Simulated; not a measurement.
Debugging a check of PAW against all-electron LAPW of In3Sb, space group Pm-3m (unnamed code's Python interface).

The script, `in3sb.py`:
```python
"""PAW against all-electron LAPW for In3Sb."""

import dft as az
import numpy as np
import pandas as pd


def count_gap(report):
    # lowest empty less highest filled band, counting bands; zero where they overlap
    return max(report.get("gap_by_band_count_ev") or 0.0, 0.0)

lattice = az.Lattice.of(
    (4.83696, 0.0, 0.0),
    (0.0, 4.83696, 0.0),
    (0.0, 0.0, 4.83696),
)
sites = [
    ("In", (0.5, 0.5, 0.0)),
    ("In", (0.5, 0.0, 0.5)),
    ("In", (0.0, 0.5, 0.5)),
    ("Sb", (0.0, 0.0, 0.0)),
]
xtal = az.Crystal(lattice=lattice)
for symbol, position in sites:
    xtal = xtal.atom(symbol, position)

base = (
    xtal.calculation()
    .functional("pbesol")
    .kpoints(length=17)
    .occupations("Fixed")
    .scf(tolerance=1e-09)
    .stress()
    .forces()
    .band_table()
)
variants = {
    "PAW": base.pseudopotentials("paw"),
    "LAPW": base.pseudopotentials("all_electron", lapw=True),
}
# totals differ by the cores that each treatment holds, so compare what does not depend on them
rows = []
for label, variant in variants.items():
    data = variant.run(threads=1).report
    levels = np.array(data["eigenvalues_ev"][0]) - data["fermi_energy_ev"]
    print(label, "levels at the first k-point near E_F:", np.round(levels[np.abs(levels) < 5], 3))
    rows.append((label, data["n_electrons"], np.trace(data["stress_gpa"]) / 3, count_gap(data)))
print(pd.DataFrame(rows, columns=["treatment", "electrons in bands", "P GPa", "gap by band count eV"]).round(4).to_string(index=False))
```

```console
$ python in3sb.py
DeckWarning: basis.ecutwfc = 420 eV, auto-derived from the records' recommended cutoffs: set by In (normal level)
DeckWarning: output.stress: scf.convergence.dr2_threshold = 1e-9 eV is looser than the 4e-10 eV advised for a printed stress (1e-10 eV for each atom of the cell: 4). What an SCF threshold leaves in a [...]
RunWarning: iter 1: σ=0 fill of 27 bands saw a band overlap (occupied 9.6892 eV > unoccupied 6.2709 eV) — on an unconverged iterate often a transient of an unconverged empty band; one that stands at [...]
RunWarning: a fill by count may have filled part of one level: at k-index 2 the highest filled band, 9.134216 eV, and the lowest empty band, 9.134216 eV, stand 0.000e0 eV apart, within the solve's [...]
RunWarning: the bands overlap at the fill by count (27 filled at each k-point of a channel): the highest filled level, 9.732253 eV at k-index 1, stands 3.6168 eV over the lowest empty one, 6.115431 [...]
PAW levels at the first k-point near E_F: [-3.102 -3.102 -3.102 -2.74  -2.74   1.92   1.92   1.92   3.487  3.487
  3.487]
LAPW levels at the first k-point near E_F: [-3.103 -3.103 -3.103 -2.74  -2.74   1.921  1.921  1.921  3.485  3.485
  3.485]
treatment  electrons in bands   P GPa  gap by band count eV
      PAW                54.0 -1.1871                   0.0
     LAPW                86.0 -1.1820                   0.0
```
(Warnings from the package without file and line, shortened, repeats left out.)

The script ran to its end, but the result can't be trusted. Why?

The fault: fixed occupations, though the bands overlap at this level of theory. The correction:

```diff
--- before
+++ after
@@ -30,3 +30,3 @@
     .kpoints(length=17)
-    .occupations("Fixed")
+    .occupations("fermi_dirac", width=0.1)
     .scf(tolerance=1e-09)
```

After the fix:

Running `python in3sb.py` prints:
```text
DeckWarning: basis.ecutwfc = 420 eV, auto-derived from the records' recommended cutoffs: set by In (normal level)
DeckWarning: output.stress: scf.convergence.dr2_threshold = 1e-9 eV is looser than the 4e-10 eV advised for a printed stress (1e-10 eV for each atom of the cell: 4). What an SCF threshold leaves in a [...]
PAW levels at the first k-point near E_F: [-2.95  -2.95  -2.95  -2.504 -2.504  2.123  2.123  2.123  3.689  3.689
  3.689]
LAPW levels at the first k-point near E_F: [-2.95  -2.95  -2.95  -2.504 -2.504  2.123  2.123  2.123  3.688  3.688
  3.688]
treatment  electrons in bands   P GPa  gap by band count eV
      PAW                54.0 -3.2244                   0.0
     LAPW                86.0 -3.2181                   0.0
```
(Warnings from the package without file and line, shortened.)

These settings explore the input space; cutoff and mesh may be short of convergence. The computed bands are complete only to about 3.5 eV above the Fermi level. The mesh is modest for a metal, so energies can be off by several to tens of meV an atom and pressures by half a GPa or more; differences at equal mesh fare better. A gap by band count of zero or less means overlapping bands, a metal. This cell is a computed structure, which may not be the phase found in nature. Levels are Kohn-Sham eigenvalues on this mesh, without spin-orbit coupling. Pressure is positive in compression; the treatments may keep other shells as core, so totals and counts of electrons can differ. The whole script took 18 s on 1 thread of Arm Neoverse V2 (shared host), peak memory 0.57 GiB.
